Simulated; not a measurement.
# Sc2BC2: lattice vibrations and screening, part 2 of 3

Aim: for Sc2BC2, find the equilibrium cell, compute its response, tighten the relaxation for response calculations, compute the phonons at Γ and, if it has a gap, its response to an electric field and read the electric field gradients at the nuclei.

DFT PBEsol, scalar-relativistic, plane waves, PAW. Earlier steps stand in the parts before.

## 4. A stricter relaxation, with the smearing for a metal

The response runs start from a cell at rest, found with their own mesh and filling of the bands.

input.yaml reads:

```yaml
crystal:
  lattice:
    - [-1.6484920514, 1.6484920514, 5.3012980829]
    - [1.6484920514, -1.6484920514, 5.3012980829]
    - [1.6484920514, 1.6484920514, -5.3012980829]
  atoms:
    - { symbol: Sc, position: [0.3485311826, 0.3485311826, 0.0] }
    - { symbol: Sc, position: [0.6514688174, 0.6514688174, 0.0] }
    - { symbol: B, position: [0.0, 0.0, 0.0] }
    - { symbol: C, position: [0.1398394579, 0.1398394579, 0.0] }
    - { symbol: C, position: [0.8601605421, 0.8601605421, 0.0] }
basis:
  ecutwfc: 420
kpoints:
  mp_grid: { grid: [16, 16, 16] }
hamiltonian:
  xc: pbesol
scf:
  occupations: { method: fermi_dirac, width: 0.15 }
output:
  forces: true
  stress: true
  eigenvalues: true
relax:
  adjacent_minimum: "off"
  f_tol: 0.001
  max_steps: 60
  cell: { stress_tol: 0.01 }
```

Command:

```sh
$ dft run input.yaml --threads 1 --pin off --max-ram 3072MiB --backend cpu --events-out ev --progress --plain --runs-dir out
```

Log:

```text
Warning: RAYON_NUM_THREADS=1 ignored (pool sized by the plan → 1); use --threads N
basis.fft_grid_basis auto: the FFT boxes are laid along the combinations [[1, 0, 1], [0, 1, 1], [0, 0, 1]] of the cell's own vectors, 3.297, 3.297 and 5.791 Å long. The dense box has 24×24×40 points. Along the cell's own vectors, as sized, it would have 40×40×40, 2.78 times as many. Of the 16 symmetry operations that the crystal satisfies within crystal.symmetry.tolerance (time reversal apart; of a slab, those that keep its plane) the dense box along the cell's own vectors carries 16, and the one as laid loses 12 of those. basis.fft_grid_basis: typed keeps the cell's own vectors: state it where this run's energies or levels are differenced outside the engine with another run's, or held beside a run that keeps those vectors.
band count auto-derived: 23 (N_el = 33.0; filled up to band 17; 22 by the electrons, moments and atoms)
Engine: dft, aarch64-unknown-linux-gnu
Pseudopotentials: kind: paw
Pseudopotential: Sc, paw, valence charge 11, recommended cutoff 420 eV (normal), Sc.paw
Pseudopotential: B, paw, valence charge 3, recommended cutoff 420 eV (normal), B.paw
Pseudopotential: C, paw, valence charge 4, recommended cutoff 420 eV (normal), C.paw
Functional definition: PBEsol
  exchange = pbesol_x
  correlation = pbesol_c
Crystal: 5 atoms, lattice volume = 57.626 Å³
Basis set: ecut = 420 eV, 1165 PW (Γ), FFT grids on a1+a3, a2+a3, a3, exchange–correlation on 48×48×80 points (8 copies of the dense FFT grid, shifted against one another)
Bands: 23, of which v1, the nominal top of the filled ones, is band 17 counted from 1 (16 counted from 0)
Symmetry: 16 space group operations
Space group: I4/mmm (ITA 139), of the structure as read, at distance tolerance 3.9e-5 Å
k-points: 349 of 4096
Non-local potential: Sc, projectors of the file, l = 0: 3, l = 1: 2, l = 2: 3, l = 3: 1
Non-local potential: B, projectors of the file, l = 0: 2, l = 1: 2, l = 2: 1
Non-local potential: C, projectors of the file, l = 0: 2, l = 1: 2, l = 2: 1
PAW form: soft (Blöchl's): semilocal exchange-correlation on the pseudo side does not see the compensation charge
PAW frozen core: Sc, regenerated for the run's functional, and the local potential with it (the file was generated under x = pbe(κ = 0.804, μ = 0.2195149727645171), c = pbe(β = 0.06672455060314922))
PAW frozen core: B, regenerated for the run's functional, and the local potential with it (the file was generated under x = pbe(κ = 0.804, μ = 0.2195149727645171), c = pbe(β = 0.06672455060314922))
PAW frozen core: C, regenerated for the run's functional, and the local potential with it (the file was generated under x = pbe(κ = 0.804, μ = 0.2195149727645171), c = pbe(β = 0.06672455060314922))
PAW one-centre angular grid: Sc, 590 points (default); XC on 64 Gauss nodes
PAW one-centre angular grid: B, 110 points (default); XC on 64 Gauss nodes
PAW one-centre angular grid: C, 110 points (default); XC on 64 Gauss nodes
Initial density: superposition of atomic densities (neutral atoms: chi_scale 0, normalization atom), corrected by the library's trained network
Initial wavefunctions: pseudopotential atomic-orbital guess
Functional: x = pbesol(κ = 0.804, μ = 0.12345679012345678), c = pbesol(β = 0.046)
SCF iter   1: F=—  HF=-4871.957186 eV  |F-HF|=—  |Δ(HF+E_count)|=         —  Δρ=9.91e-3  dr2=8.10e-2  ethr=1.77e-3  ⟨swp⟩=4.3  Hψ=30621  notcnv=0
preconditioner: auto → Kerker (q_TF=auto, 2.486 Å⁻¹)  [metal: Δε(μ)=0.001 eV  Ē_g=7.979 eV  σ=0.150 eV  W_gap=0.00  n_scr=12 (ndim 8)  ℏωp=20.2 eV  f_vac=0.000  D(μ)=1.76/eV (n_scr^D=10)]
SCF iter   2: F=—  HF=-4871.938438 eV  |F-HF|=—  |Δ(HF+E_count)|=   1.87e-2  Δρ=3.69e-3  dr2=1.01e-2  ethr=2.46e-4  ⟨swp⟩=1.2  Hψ=11145  notcnv=0
SCF iter   3: F=—  HF=-4871.935681 eV  |F-HF|=—  |Δ(HF+E_count)|=   2.76e-3  Δρ=1.27e-3  dr2=1.32e-3  ethr=3.06e-5  ⟨swp⟩=2.8  Hψ=13064  notcnv=0
SCF iter   4: F=—  HF=-4871.935374 eV  |F-HF|=—  |Δ(HF+E_count)|=   3.07e-4  Δρ=3.63e-4  dr2=9.26e-5  ethr=3.98e-6  ⟨swp⟩=2.4  Hψ=11089  notcnv=0
SCF iter   5: F=—  HF=-4871.935352 eV  |F-HF|=—  |Δ(HF+E_count)|=   2.14e-5  Δρ=8.36e-5  dr2=5.39e-6  ethr=2.80e-7  ⟨swp⟩=2.7  Hψ=12094  notcnv=0
SCF iter   6: F=—  HF=-4871.935352 eV  |F-HF|=—  |Δ(HF+E_count)|=   2.67e-7  Δρ=1.87e-5  dr2=3.56e-7  ethr=1.63e-8  ⟨swp⟩=2.2  Hψ=10956  notcnv=0
SCF iter   7: F=-4871.935352 eV  HF=-4871.935352 eV  |F-HF|=9.56e-9  |Δ(HF+E_count)|=   4.73e-8  Δρ=5.38e-6  dr2=1.87e-8  ethr=3.03e-10  ⟨swp⟩=5.0  Hψ=30037  notcnv=0
SCF 1 converged in 7 iterations: F = -4871.935352 eV  dr2 = 1.87e-8
relax step   1: F+E_penalty+E_count = -4871.93535186 eV  Δ(F+E_penalty+E_count) = +0.000e0 eV  max|allowed force component| = 2.780e-2 eV/Å  Δτ_max = 0.0000 Å  P = +0.149 GPa  Ω = 57.626 Å³  (7 SCF iters, dr2 threshold 1.00e-7 eV, accepted)
Crystal: 5 atoms, lattice volume = 57.678 Å³
Initial density: handed on by an earlier stage of this run
Initial wavefunctions: those handed on with the density
iter 1 solved again at ethr=1.37e-6 eV; its pass at ethr=3.10e-3 eV (dr2=4.53e-4 eV) is discarded
SCF iter   1: F=—  HF=-4871.935402 eV  |F-HF|=—  |Δ(HF+E_count)|=         —  Δρ=4.95e-4  dr2=4.07e-4  ethr=1.37e-6  ⟨swp⟩=1.0  Hψ=38472  notcnv=0
preconditioner: auto → Kerker (q_TF=auto, 2.486 Å⁻¹)  [metal: Δε(μ)=0.006 eV  Ē_g=8.029 eV  σ=0.150 eV  W_gap=0.01  n_scr=12 (ndim 8)  ℏωp=20.2 eV  f_vac=0.000  D(μ)=1.76/eV (n_scr^D=10)]
SCF iter   2: F=—  HF=-4871.935341 eV  |F-HF|=—  |Δ(HF+E_count)|=   6.14e-5  Δρ=2.27e-4  dr2=1.19e-4  ethr=1.23e-6  ⟨swp⟩=1.5  Hψ=8281  notcnv=0
SCF iter   3: F=—  HF=-4871.935315 eV  |F-HF|=—  |Δ(HF+E_count)|=   2.65e-5  Δρ=8.26e-5  dr2=1.58e-5  ethr=3.61e-7  ⟨swp⟩=2.3  Hψ=9764  notcnv=0
SCF iter   4: F=—  HF=-4871.935300 eV  |F-HF|=—  |Δ(HF+E_count)|=   1.42e-5  Δρ=3.22e-5  dr2=1.06e-6  ethr=4.79e-8  ⟨swp⟩=2.0  Hψ=10287  notcnv=0
SCF iter   5: F=-4871.935300 eV  HF=-4871.935300 eV  |F-HF|=3.77e-9  |Δ(HF+E_count)|=   2.70e-7  Δρ=9.12e-6  dr2=4.18e-8  ethr=2.52e-10  ⟨swp⟩=3.9  Hψ=33912  notcnv=0
the search or the solves at the SCF's close seem to have found levels that the self-consistency loop had missed (the run counts 1). By its estimate they hold under 1e-12 electrons; where the run keeps them, the occupations were computed again with them
SCF 2 converged in 5 iterations: F = -4871.935300 eV  dr2 = 4.18e-8
relax step   2: F+E_penalty+E_count = -4871.93530009 eV  Δ(F+E_penalty+E_count) = +5.177e-5 eV  max|allowed force component| = 2.292e-2 eV/Å  Δτ_max = 0.0028 Å  P = -0.068 GPa  Ω = 57.678 Å³  energy of the carried Pulay correction = -6.919e-5 eV  (5 SCF iters, dr2 threshold 8.30e-8 eV, accepted)
Crystal: 5 atoms, lattice volume = 57.669 Å³
iter 1 solved again at ethr=2.74e-7 eV; its pass at ethr=3.10e-3 eV (dr2=9.03e-5 eV) is discarded
SCF iter   1: F=—  HF=-4871.935393 eV  |F-HF|=—  |Δ(HF+E_count)|=         —  Δρ=2.39e-4  dr2=8.09e-5  ethr=2.74e-7  ⟨swp⟩=1.3  Hψ=38786  notcnv=0
preconditioner: auto → Kerker (q_TF=auto, 2.486 Å⁻¹)  [metal: Δε(μ)=0.004 eV  Ē_g=8.032 eV  σ=0.150 eV  W_gap=0.01  n_scr=12 (ndim 8)  ℏωp=20.2 eV  f_vac=0.000  D(μ)=1.76/eV (n_scr^D=10)]
SCF iter   2: F=—  HF=-4871.935374 eV  |F-HF|=—  |Δ(HF+E_count)|=   1.84e-5  Δρ=1.13e-4  dr2=2.34e-5  ethr=2.45e-7  ⟨swp⟩=1.5  Hψ=8267  notcnv=0
SCF iter   3: F=—  HF=-4871.935368 eV  |F-HF|=—  |Δ(HF+E_count)|=   6.62e-6  Δρ=3.84e-5  dr2=3.09e-6  ethr=7.10e-8  ⟨swp⟩=2.3  Hψ=9762  notcnv=0
SCF iter   4: F=—  HF=-4871.935367 eV  |F-HF|=—  |Δ(HF+E_count)|=   7.48e-7  Δρ=1.45e-5  dr2=2.10e-7  ethr=9.35e-9  ⟨swp⟩=2.0  Hψ=10230  notcnv=0
SCF iter   5: F=-4871.935367 eV  HF=-4871.935367 eV  |F-HF|=1.02e-9  |Δ(HF+E_count)|=   5.09e-8  Δρ=4.43e-6  dr2=9.89e-9  ethr=1.10e-10  ⟨swp⟩=4.9  Hψ=29241  notcnv=0
SCF 3 converged in 5 iterations: F = -4871.935367 eV  dr2 = 9.89e-9
relax step   3: F+E_penalty+E_count = -4871.93536701 eV  Δ(F+E_penalty+E_count) = -6.692e-5 eV  max|allowed force component| = 9.909e-3 eV/Å  Δτ_max = 0.0015 Å  P = +0.002 GPa  Ω = 57.669 Å³  energy of the carried Pulay correction = -5.691e-5 eV  (5 SCF iters, dr2 threshold 3.65e-8 eV, accepted)
[... 9 lines left out ...]
relax step   4: F+E_penalty+E_count = -4871.93534570 eV  Δ(F+E_penalty+E_count) = +2.132e-5 eV  max|allowed force component| = 2.918e-2 eV/Å  Δτ_max = 0.0012 Å  P = +0.061 GPa  Ω = 57.670 Å³  energy of the carried Pulay correction = -5.771e-5 eV  (5 SCF iters, dr2 threshold 6.14e-9 eV, rejected (line search))
[... 12 lines left out ...]
relax step   5: F+E_penalty+E_count = -4871.93536381 eV  Δ(F+E_penalty+E_count) = +3.200e-6 eV  max|allowed force component| = 8.538e-4 eV/Å  Δτ_max = 0.0004 Å  P = +0.002 GPa  Ω = 57.675 Å³  energy of the carried Pulay correction = -6.417e-5 eV  (8 SCF iters, accepted)
[... 8 lines left out ...]
relax step   6: F+E_penalty+E_count = -4871.93536469 eV  Δ(F+E_penalty+E_count) = -8.791e-7 eV  max|allowed force component| = 9.905e-5 eV/Å  Δτ_max = 0.0000 Å  P = +0.000 GPa  Ω = 57.674 Å³  energy of the carried Pulay correction = -6.340e-5 eV  (4 SCF iters, dr2 threshold 4.25e-10 eV, accepted)
[... 10 lines left out ...]
relax step   7: F+E_penalty+E_count = -4871.93542437 eV  Δ(F+E_penalty+E_count) = -5.968e-5 eV  max|allowed force component| = 1.150e-4 eV/Å  Δτ_max = 0.0000 Å  P = +0.002 GPa  Ω = 57.674 Å³  stress off target by 1.09e-2 GPa  SCF on the basis re-selected at this cell (its energy is not comparable with the rows above)  (6 SCF iters)
[... 7 lines left out ...]
relax step   8: F+E_penalty+E_count = -4871.93542275 eV  Δ(F+E_penalty+E_count) = +1.619e-6 eV  max|allowed force component| = 4.050e-6 eV/Å  Δτ_max = 0.0000 Å  P = -0.000 GPa  Ω = 57.675 Å³  energy of the carried Pulay correction = -1.748e-6 eV  (4 SCF iters, dr2 threshold 2.95e-10 eV, accepted)
iter 1 solved again at ethr=4.21e-8 eV; its pass at ethr=3.10e-3 eV (dr2=1.39e-5 eV) is discarded
SCF iter   1: F=—  HF=-4871.935432 eV  |F-HF|=—  |Δ(HF+E_count)|=         —  Δρ=1.15e-6  dr2=3.62e-10  ethr=4.21e-8  ⟨swp⟩=3.5  Hψ=51893  notcnv=0
eigensolver tolerance schedule: the retry pair's looser diagonalisation over-reported the residual by 38328.70 of it (diagonalisation noise at 1.08 of the residual, at the tolerance the schedule requests for it); recorded, not acted on — ethr = c·dr2/N_el stays at c = 1.0e-1
SCF iter   2: F=—  HF=-4871.935424 eV  |F-HF|=—  |Δ(HF+E_count)|=   8.24e-6  Δρ=5.00e-7  dr2=1.38e-10  ethr=1.10e-12  ⟨swp⟩=3.8  Hψ=19808  notcnv=0
SCF iter   3: F=—  HF=-4871.935424 eV  |F-HF|=—  |Δ(HF+E_count)|=  9.09e-12  Δρ=3.18e-7  dr2=5.40e-11  ethr=1.00e-12  ⟨swp⟩=1.0  Hψ=8027  notcnv=0
SCF iter   4: F=—  HF=-4871.935424 eV  |F-HF|=—  |Δ(HF+E_count)|=  1.82e-12  Δρ=7.24e-8  dr2=3.55e-12  ethr=1.00e-12  ⟨swp⟩=1.0  Hψ=8027  notcnv=0
SCF iter   5: F=—  HF=-4871.935424 eV  |F-HF|=—  |Δ(HF+E_count)|=  1.82e-12  Δρ=1.01e-7  dr2=2.67e-12  ethr=1.00e-12  ⟨swp⟩=5.8  Hψ=32006  notcnv=0
SCF iter   6: F=-4871.935424 eV  HF=-4871.935424 eV  |F-HF|=0.00e0  |Δ(HF+E_count)|=  9.09e-13  Δρ=4.55e-8  dr2=5.60e-13  ethr=1.00e-12  ⟨swp⟩=4.1  Hψ=24055  notcnv=0
SCF 9 converged in 6 iterations: F = -4871.935424 eV  dr2 = 5.60e-13
relax step   9: F+E_penalty+E_count = -4871.93542359 eV  Δ(F+E_penalty+E_count) = -8.404e-7 eV  max|allowed force component| = 1.177e-5 eV/Å  Δτ_max = 0.0000 Å  P = -0.000 GPa  Ω = 57.675 Å³  stress off target by 1.51e-4 GPa  SCF on the basis re-selected at this cell (its energy is not comparable with the rows above)  (6 SCF iters)
basis re-selected at this cell: Δ(F+E_penalty+E_count) = -8.404e-7 eV, ΔP = +0.000 GPa vs the last step (what re-selecting the basis moved, of the pressure what is left beyond the Pulay correction that the steps carried, after the strain that the cell walked since its last selection, with what the two solves' SCF thresholds leave and, on support functions, any second-order correction that the steps lacked; it is no measure of the basis error at this ecutwfc). This SCF's stress stands 1.51e-4 GPa from its target on what of the cell is left free (relax.cell.stress_tol is 1.00e-2 GPa) and its largest allowed force component is 1.18e-5 eV/Å (relax.f_tol is 1.00e-3 eV/Å): within both
SCF converged after 6 iterations
Free energy (F): -4871.935424 eV
Harris-Foulkes:  -4871.935424 eV  (|F-HF|=0.00e0)
Internal energy: -4871.807878 eV  (E = F + TS)
E sigma→0 (E₀):  -4871.871651 eV
Entropy (-TS):   -0.127545 eV (-25.509 meV/atom)
Fermi energy:    11.429782 eV
--- Per-component energies (eV) ---
  E_band       = -228.611523
  E_kinetic    = 753.198869
  E_local      = -1690.804131  (includes V_loc(G=0)·N_el)
  E_nonlocal   = 230.536730
  E_hartree    = 571.579070
  E_xc         = -337.605989
  E_vxc        = -418.598775  (∫ρ·V_xc dr)
  E_paw        = -2128.843663  (= ΣΔE_a)
  E_vpaw       = -246.102396  (= ΣTr[D̂ρ^β])
  E_aug_tail   = 0.000032  (compensation charges beyond the density's cutoff)
  E_ewald      = -2270.183758
  E_core_change = 0.314962  (= ΣΔE_core)
  E_smearing   = -0.127545  (= −TS)
  E_closure    = 0.000000  (closes the sum)
  Σ components = -4871.935424   (vs F -4871.935424, Δ=0.00e0)
--- Forces (eV/Å), atoms counted from 1 ---
  atom   1  Sc    -0.00000000    -0.00000000     0.00001177
  atom   2  Sc     0.00000000    -0.00000000    -0.00001177
  atom   3  B     -0.00000000     0.00000000     0.00000000
  atom   4  C      0.00000000    -0.00000000     0.00000182
  atom   5  C      0.00000000     0.00000000    -0.00000182
  max |Σ_I F_I| component: 3.47e-18 eV/Å
--- Stress (GPa, compression-positive) ---
        0.000055      -0.000000      -0.000000
       -0.000000       0.000055       0.000000
       -0.000000       0.000000      -0.000151
  P = ⅓ Tr σ = -0.0000 GPa (-0.000 kbar)
--- Band table (eV; the first three rows and the last of 349) ---
  k-point 0: bands = ["-37.0264", "-36.9383", "-16.0700", "-15.6924", "-15.6924", "-15.6630", "-15.5684", "-15.5684", "-1.5231", "0.3043", "5.6473", "8.4261", "9.4872", "9.4872", "11.3827", "11.4193", "11.4193", "11.8171", "12.4396", "14.2996", "14.2996", "14.4336", "15.3342"]
  k-point 1: bands = ["-37.0234", "-36.9381", "-16.0658", "-15.7265", "-15.7017", "-15.6347", "-15.5822", "-15.5749", "-1.4459", "0.3617", "5.6725", "8.4164", "9.1884", "9.2595", "10.6800", "11.0083", "11.8670", "12.2467", "12.7488", "14.2240", "14.4051", "14.4726", "15.6541"]
  k-point 2: bands = ["-37.0148", "-36.9376", "-16.0543", "-15.7697", "-15.7279", "-15.6202", "-15.6072", "-15.5933", "-1.2322", "0.5136", "5.7540", "8.3971", "8.5249", "8.7751", "10.1044", "10.1774", "11.8557", "13.1687", "13.4393", "14.0212", "14.7207", "14.7364", "15.3545"]
  k-point 348: bands = ["-37.0125", "-36.9524", "-15.9296", "-15.8107", "-15.7067", "-15.7067", "-15.5538", "-15.5538", "-1.0934", "-0.2108", "6.2439", "7.0841", "9.6465", "9.6465", "11.0357", "11.7970", "11.7970", "12.7682", "12.7682", "13.0034", "14.3630", "14.5378", "15.0497"]
--- Relaxed structure (7 steps of the walk, 6 accepted, 2 SCFs on fresh bases) ---
  F+E_penalty+E_count = -4871.93542359 eV   max|allowed force component| = 1.177e-5 eV/Å   (the final SCF, on the basis selected at the relaxed cell)
  cell:  # Å, volume = 57.6752 Å³
    - [-1.6490739767051046, 1.6490739767051046, 5.3021143151206624]
    - [1.6490739767051046, -1.6490739767051046, 5.3021143151206624]
    - [1.6490739767051046, 1.6490739767051046, -5.3021143151206624]
  atoms:
    - { symbol: Sc, position: [0.34864333242131257, 0.34864333242131257, -1.962874169132572e-34] }
    - { symbol: Sc, position: [0.6513566675786874, 0.6513566675786874, -2.060906325438294e-34] }
    - { symbol: B, position: [7.669363395986442e-21, 7.669363395986595e-21, 1.3916893397602231e-34] }
    - { symbol: C, position: [0.1397746785544516, 0.1397746785544516, 8.781623338630905e-35] }
    - { symbol: C, position: [0.8602253214455483, 0.8602253214455483, 9.931701561053725e-35] }
```

It took 3.7 min on 1 thread of Arm Neoverse V2, shared host; peak memory 0.65 GiB.

Step by step:

```csv
step,energy from step 1 (eV/cell),largest force component (eV/Å),pressure (GPa),volume (Å³)
1,0.0000,0.0278,0.15,57.63
2,0.0001,0.0229,-0.07,57.68
3,0.0000,0.0099,0.00,57.67
4,0.0000,0.0292,0.06,57.67
5,0.0000,0.0009,0.00,57.67
6,0.0000,0.0001,0.00,57.67
7,-0.0001,0.0001,0.00,57.67
8,-0.0001,0.0000,0.00,57.68
9,-0.0001,0.0000,0.00,57.68
```

Step 1 is the start. Steps 7, 9 each repeat the geometry before them on a plane-wave basis chosen anew, so the energy can jump there without any move. Step 4 was tried and not accepted.

Lengths and angles in the start's conventional setting:

|  | before | after | change |
| --- | --- | --- | --- |
| a (Å) | 3.297 | 3.298 | 0.0 % |
| b (Å) | 3.297 | 3.298 | 0.0 % |
| c (Å) | 10.603 | 10.604 | 0.0 % |
| volume (Å³/atom) | 11.53 | 11.54 | +0.1 % |
| shortest distance (Å) | 1.483 | 1.482 | 0.0 % |
| space group (0.01 Å) | I4/mmm | I4/mmm | same |

Forces and stress were held to the start's 16 operations: a distortion of lower symmetry was not tested.

## 5. Linear response at Γ

input.yaml reads:

```yaml
crystal:
  lattice:
    - [-1.6490739767, 1.6490739767, 5.3021143151]
    - [1.6490739767, -1.6490739767, 5.3021143151]
    - [1.6490739767, 1.6490739767, -5.3021143151]
  atoms:
    - { symbol: Sc, position: [0.3486433324, 0.3486433324, 0.0] }
    - { symbol: Sc, position: [0.6513566676, 0.6513566676, 0.0] }
    - { symbol: B, position: [0.0, 0.0, 0.0] }
    - { symbol: C, position: [0.1397746786, 0.1397746786, 0.0] }
    - { symbol: C, position: [0.8602253214, 0.8602253214, 0.0] }
basis:
  ecutwfc: 420
kpoints:
  mp_grid: { grid: [16, 16, 16] }
hamiltonian:
  xc: pbesol
scf:
  occupations: { method: fermi_dirac, width: 0.15 }
output:
  eigenvalues: true
phonons:
  method: dfpt
  eigenvectors: true
```

Command:

```sh
$ dft run input.yaml --threads 1 --pin off --max-ram 3072MiB --backend cpu --events-out ev --progress --plain --runs-dir out
```

Log:

```text
Warning: RAYON_NUM_THREADS=1 ignored (pool sized by the plan → 1); use --threads N
band count auto-derived: 23 (N_el = 33.0; filled up to band 17; 22 by the electrons, moments and atoms)
zone centre: on kpoints.mp_grid the ground state, and the responses unless they are solved on pairs of k-points, stand on 621 of the mesh's 4096 k-points, reduced under 4 symmetry operations, with k and −k counted as one. Each operation leaves every solved displacement unchanged or reverses it
[... 8 set-up lines as earlier in the session ...]
Crystal: 5 atoms, lattice volume = 57.675 Å³
Basis set: ecut = 420 eV, 1165 PW (Γ), exchange–correlation on 80×80×80 points (8 copies of the dense FFT grid, shifted against one another)
Bands: 23, of which v1, the nominal top of the filled ones, is band 17 counted from 1 (16 counted from 0)
[... 1 set-up line as earlier in the session ...]
k-points: 621 of 4096 (irreducible under 4 space group operations, time reversal used)
[... 13 set-up lines as earlier in the session ...]
SCF iter   1: F=—  HF=-4871.957204 eV  |F-HF|=—  |Δ(HF+E_count)|=         —  Δρ=9.90e-3  dr2=8.09e-2  ethr=1.77e-3  ⟨swp⟩=4.4  Hψ=54197  notcnv=0
preconditioner: auto → Kerker (q_TF=auto, 2.486 Å⁻¹)  [metal: Δε(μ)=0.001 eV  Ē_g=7.974 eV  σ=0.150 eV  W_gap=0.00  n_scr=12 (ndim 8)  ℏωp=20.2 eV  f_vac=0.000  D(μ)=1.77/eV (n_scr^D=10)]
SCF iter   2: F=—  HF=-4871.938492 eV  |F-HF|=—  |Δ(HF+E_count)|=   1.87e-2  Δρ=3.68e-3  dr2=1.01e-2  ethr=2.45e-4  ⟨swp⟩=1.1  Hψ=19806  notcnv=0
SCF iter   3: F=—  HF=-4871.935744 eV  |F-HF|=—  |Δ(HF+E_count)|=   2.75e-3  Δρ=1.27e-3  dr2=1.31e-3  ethr=3.06e-5  ⟨swp⟩=2.8  Hψ=23135  notcnv=0
SCF iter   4: F=—  HF=-4871.935437 eV  |F-HF|=—  |Δ(HF+E_count)|=   3.06e-4  Δρ=3.62e-4  dr2=9.23e-5  ethr=3.97e-6  ⟨swp⟩=2.4  Hψ=19651  notcnv=0
SCF iter   5: F=—  HF=-4871.935424 eV  |F-HF|=—  |Δ(HF+E_count)|=   1.38e-5  Δρ=8.33e-5  dr2=5.35e-6  ethr=2.80e-7  ⟨swp⟩=2.7  Hψ=21490  notcnv=0
SCF iter   6: F=—  HF=-4871.935424 eV  |F-HF|=—  |Δ(HF+E_count)|=   2.70e-7  Δρ=1.86e-5  dr2=3.50e-7  ethr=1.62e-8  ⟨swp⟩=2.2  Hψ=19431  notcnv=0
SCF iter   7: F=—  HF=-4871.935424 eV  |F-HF|=—  |Δ(HF+E_count)|=   3.11e-7  Δρ=5.27e-6  dr2=1.82e-8  ethr=1.06e-9  ⟨swp⟩=2.1  Hψ=19170  notcnv=0
SCF iter   8: F=—  HF=-4871.935424 eV  |F-HF|=—  |Δ(HF+E_count)|=   3.44e-9  Δρ=1.66e-6  dr2=2.01e-9  ethr=5.53e-11  ⟨swp⟩=3.0  Hψ=26379  notcnv=0
SCF iter   9: F=—  HF=-4871.935424 eV  |F-HF|=—  |Δ(HF+E_count)|=  3.37e-10  Δρ=3.25e-7  dr2=1.07e-10  ethr=6.10e-12  ⟨swp⟩=2.8  Hψ=23897  notcnv=0
SCF iter  10: F=-4871.935424 eV  HF=-4871.935424 eV  |F-HF|=2.73e-12  |Δ(HF+E_count)|=  1.82e-11  Δρ=8.90e-8  dr2=4.03e-12  ethr=1.00e-12  ⟨swp⟩=6.8  Hψ=64852  notcnv=0
SCF 1 converged in 10 iterations: F = -4871.935424 eV  dr2 = 4.03e-12
DFPT response loops at Γ: preconditioner auto → Kerker (q_TF=auto, 2.486 Å⁻¹) (partly filled bands, converged f_vac=0.000); β = 1.00, the filter's whole step (`scf.mixing.beta` (0.50) is not read by the response loops under this deck's `scf.mixing.preconditioner`; to damp them name `kerker` or `kerker_dos`, under which they read `scf.mixing.beta`, and type it under 1.00, their step now; both keys bind the ground state too); Broyden in place of MSR1
the response loops of the zone centre start from zero, take more passes and end by a threshold: the memory limit or budget leaves too little room for the subspace of the ground state's own states beside the solves, or none could be made (phonons.method)
```

It took 21 min on 1 thread of Arm Neoverse V2, shared host.

It was stopped at the time limit.

[end of part 2 of 3]
